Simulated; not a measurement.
**Zn6C: a trial structure relaxed**

Aim: relax a trial structure of Zn6C and see where it ends.

Computed with an electronic-structure code (DFT PBE, scalar-relativistic, plane waves, PAW, unless a step's input says otherwise).

### Step 1. The starting structure

It takes space group Im-3m (No. 229, cubic). Conventional cell: a = 6.453 Å, b = 6.453 Å, c = 6.453 Å, α = 90.00°, β = 90.00°, γ = 90.00°. Zn (site symmetry 4mm) has 1 C at 1.88 Å as nearest neighbours. Around C (site symmetry m-3m) lie 6 Zn at 1.88 Å.

As a file:

```cif
data_structure
_symmetry_space_group_name_H-M 'Im-3m'
_symmetry_Int_Tables_number 229
_cell_length_a 6.4530
_cell_length_b 6.4530
_cell_length_c 6.4530
_cell_angle_alpha 90.000
_cell_angle_beta 90.000
_cell_angle_gamma 90.000
_cell_volume 268.71
loop_
_atom_site_label
_atom_site_type_symbol
_atom_site_symmetry_multiplicity
_atom_site_Wyckoff_symbol
_atom_site_fract_x
_atom_site_fract_y
_atom_site_fract_z
_atom_site_occupancy
Zn1 Zn 12 e 0.29139 0.00000 0.00000 1
C1 C 2 a 0.00000 0.00000 0.00000 1
```

Recipe of the guess: species swapped into a database cell of RhF6 (Im-3m, No. 229), with C on the Rh sites and Zn on the F sites. The dimensions are guesses.

### Step 2. The guess as it stands, on a coarse mesh

Contents of input.yaml:

```yaml
crystal:
  lattice:
    - [-3.22648809, 3.22648809, 3.22648809]
    - [3.22648809, -3.22648809, 3.22648809]
    - [3.22648809, 3.22648809, -3.22648809]
  atoms:
    - { symbol: Zn, position: [0.0, 0.29139286, 0.29139286] }
    - { symbol: Zn, position: [0.0, 0.70860714, 0.70860714] }
    - { symbol: Zn, position: [0.29139286, 0.0, 0.29139286] }
    - { symbol: Zn, position: [0.70860714, 0.0, 0.70860714] }
    - { symbol: Zn, position: [0.29139286, 0.29139286, 0.0] }
    - { symbol: Zn, position: [0.70860714, 0.70860714, 0.0] }
    - { symbol: C, position: [0.0, 0.0, 0.0] }
basis:
  ecutwfc: 420
kpoints:
  mp_grid: { grid: [4, 4, 4] }
hamiltonian:
  xc: pbe
scf:
  occupations: { method: gaussian, width: 0.1 }
  lower_state_search: "off"
output:
  forces: true
  stress: true
  eigenvalues: true
```

On the command line:

```console
dft run input.yaml --threads 1 --pin off --max-ram 2048MiB --backend cpu --events-out ev --progress --plain --runs-dir out
```

Output, cut to the lines that bear on the results:

```text
Warning: RAYON_NUM_THREADS=1 ignored (pool sized by the plan → 1); use --threads N
[...]
Pseudopotentials: kind: paw
Pseudopotential: Zn, paw, valence charge 12, recommended cutoff 420 eV (normal), Zn.paw
Pseudopotential: C, paw, valence charge 4, recommended cutoff 420 eV (normal), C.paw
Functional definition: PBE
[...]
Crystal: 7 atoms, lattice volume = 134.354 Å³
Basis set: ecut = 420 eV, 2659 PW (Γ), exchange–correlation on 80×80×80 points (8 copies of the dense FFT grid, shifted against one another)
Bands: 46, of which v1, the nominal top of the filled ones, is band 38 counted from 1 (37 counted from 0)
Symmetry: 48 space group operations
Space group: Im-3m (ITA 229), of the structure as read, at distance tolerance 5.1e-5 Å
[...]
Free energy (F): -20159.017437 eV
[...]
E sigma→0 (E₀):  -20158.995909 eV
Entropy (-TS):   -0.043055 eV (-6.151 meV/atom)
Fermi energy:    7.468514 eV
[...]
--- Forces (eV/Å), atoms counted from 1 ---
  atom   1  Zn     4.26187981    -0.00000000    -0.00000000
  atom   2  Zn    -4.26187981     0.00000000    -0.00000000
  atom   3  Zn     0.00000000     4.26187981     0.00000000
  atom   4  Zn    -0.00000000    -4.26187981    -0.00000000
  atom   5  Zn     0.00000000     0.00000000     4.26187981
  atom   6  Zn     0.00000000     0.00000000    -4.26187981
  atom   7  C     -0.00000000     0.00000000     0.00000000
[...]
--- Stress (GPa, compression-positive) ---
        4.941876       0.000000       0.000000
        0.000000       4.941876      -0.000000
       -0.000000       0.000000       4.941876
  P = ⅓ Tr σ = 4.9419 GPa (49.419 kbar)
--- Band table (eV; the first three rows and the last of 8) ---
[...]
```

Wall time 3.4 s (1 thread of Arm Neoverse V2, shared host); peak memory 0.37 GiB.

From the probe: pressure 4.9 GPa, largest force 4.26 eV/Å, gap on this mesh none (metal). A cheap, loose relaxation comes first.

(Part 1 of 3 ends here.)
